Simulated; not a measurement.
**PrZrPd: from a guess to a relaxed structure**

Where does this trial cell of PrZrPd go when cell and atoms are let free?

Computed with an electronic-structure code (DFT PBE, scalar-relativistic, plane waves, PAW; 4f electrons in the core of a trivalent norm-conserving potential, unless a step's input says otherwise).

## (1) The system as given

It takes space group P-6m2 (No. 187, hexagonal). The conventional cell has a = 4.134 Å, b = 4.134 Å, c = 4.648 Å, α = 90.00°, β = 90.00°, γ = 120.00°. Pr (site symmetry -6m2) is surrounded by 6 Zr at 3.33 Å and 6 Pd at 3.33 Å. Around Zr (site symmetry -6m2) lie 3 Pd at 2.39 Å. Pd (site symmetry -6m2) is surrounded by 3 Zr at 2.39 Å.

Structure file:

```
CELL_PARAMETERS angstrom
4.13425 0.00000 0.00000
-2.06713 3.58037 0.00000
0.00000 0.00000 4.64796
ATOMIC_POSITIONS crystal
Pr 0.66667 0.33333 0.00000
Zr 0.33333 0.66667 0.50000
Pd 0.00000 0.00000 0.50000
```

Recipe of the guess: species swapped into a database cell of SrCuGe (P-6m2, No. 187), with Pr on the Sr sites, Pd on the Cu sites and Zr on the Ge sites. Lengths come from tabulated atomic sizes and are only a guess.

## (2) A first look at the guess

File input.yaml:

```yaml
crystal:
  lattice:
    - [4.1342525, 0.0, 0.0]
    - [-2.06712625, 3.58036769, 0.0]
    - [0.0, 0.0, 4.64795527]
  atoms:
    - { symbol: Pr, position: [0.66666667, 0.33333333, 0.0] }
    - { symbol: Zr, position: [0.33333333, 0.66666667, 0.5] }
    - { symbol: Pd, position: [0.0, 0.0, 0.5] }
basis:
  ecutwfc: 660
kpoints:
  mp_grid: { grid: [6, 6, 4] }
hamiltonian:
  xc: pbe
  pseudopotentials:
    kind: paw
    paw: { Pr: "pseudopotentials/pbe/nc/lanthanide_3plus/Pr.nc.paw" }
scf:
  occupations: { method: gaussian, width: 0.1 }
  lower_state_search: "off"
output:
  forces: true
  stress: true
  eigenvalues: true
```

Command:

```sh
dft run input.yaml --threads 1 --pin off --max-ram 2560MiB --backend cpu --events-out ev --progress --plain --runs-dir out
```

The program printed (excerpt; [...] marks lines left out):

```text
Warning: RAYON_NUM_THREADS=1 ignored (pool sized by the plan → 1); use --threads N
Pr: read from a norm-conserving record beside PAW files; such a site has no one-centre terms, and under a hybrid no exact exchange with its core (scaled_semilocal), whatever hamiltonian.pseudopotentials.frozen_core_exchange says
[...]
Pseudopotentials: kind: paw
Pseudopotential: Pr, nc, valence charge 11, recommended cutoff 653.07327 eV (normal), <dir>
Pseudopotential: Zr, paw, valence charge 12, recommended cutoff 420 eV (normal), Zr.paw
Pseudopotential: Pd, paw, valence charge 18, recommended cutoff 420 eV (normal), Pd.paw
Functional definition: PBE
[...]
Crystal: 3 atoms, lattice volume = 68.800 Å³
[...]
SCF iter  10: F=-12159.178175 eV  HF=-12159.178175 eV  |F-HF|=3.83e-9  |Δ(HF+E_count)|=   3.00e-8  Δρ=2.06e-6  dr2=5.19e-9  ethr=2.44e-10  ⟨swp⟩=4.0  Hψ=1773  notcnv=0
[...]
SCF converged after 10 iterations
Free energy (F): -12159.178175 eV
[...]
E sigma→0 (E₀):  -12159.166120 eV
Entropy (-TS):   -0.024110 eV (-8.037 meV/atom)
Fermi energy:    14.728722 eV
[...]
--- Forces (eV/Å), atoms counted from 1 ---
  atom   1  Pr     0.00000000     0.00000000    -0.00000000
  atom   2  Zr     0.00000000    -0.00000000     0.00000000
  atom   3  Pd     0.00000000     0.00000000     0.00000000
[...]
--- Stress (GPa, compression-positive) ---
       25.644896       0.000000      -0.000000
        0.000000      25.644896      -0.000000
       -0.000000      -0.000000       6.871707
  P = ⅓ Tr σ = 19.3872 GPa (193.872 kbar)
--- Band table (eV; the first three rows and the last of 21) ---
[... band rows left out ...]
[...]
```

It took 14 s on 1 thread of Intel Xeon at 2.50GHz (Skylake/Cascade Lake), shared host; peak memory 0.37 GiB.

From the probe: pressure 19.4 GPa, largest force 0.00 eV/Å, gap on this mesh none (metal). A cheap, loose relaxation comes first.

(Continued in part 2 of 3.)
